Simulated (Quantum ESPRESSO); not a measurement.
## TaF3: equation of state with r2SCAN

The system is TaF3.

```
Ta F
1.0
     3.90120    0.00000    0.00000
     0.00000    3.90120    0.00000
     0.00000    0.00000    3.90120
Ta F
1 3
Direct
  0.00000 0.00000 0.00000
  0.00000 0.00000 0.50000
  0.00000 0.50000 0.00000
  0.50000 0.00000 0.00000
```

- Program: Quantum ESPRESSO 7.5
- Task: equation of state
- Functional: r2SCAN
- Potentials or basis: SG15 PBE 1.2
- Cutoff: 1197 eV
- Density cutoff: 4789 eV
- k mesh: 5 × 5 × 5
- Occupations: fermi-dirac, width 0.05 eV
- Spin: no spin polarisation
- Symmetry: off
- Mixing beta: 0.5
- Most SCF iterations: 120
- SCF threshold: 1e-08 Ry

| Property | Result |
| --- | --- |
| Equilibrium volume | 16.58 Å³/atom (rough: see the caveat) |
| Bulk modulus | 115 GPa (rough) |

Energy against volume, from the lowest point:
```csv
volume (Å³/atom),energy (meV/atom)
13.953,192.59
14.250,141.11
14.547,98.51
14.843,63.88
15.140,36.40
15.437,15.32
15.734,0.00
```

All runs of the series together: 33 min on 2 threads of Arm Neoverse V2 (shared host).

Caveat: the potentials were made for another functional, which shifts forces and pressure; the minimum lies near or beyond the end of the volumes run. Spin-orbit coupling is left out, which matters for the levels of Ta.
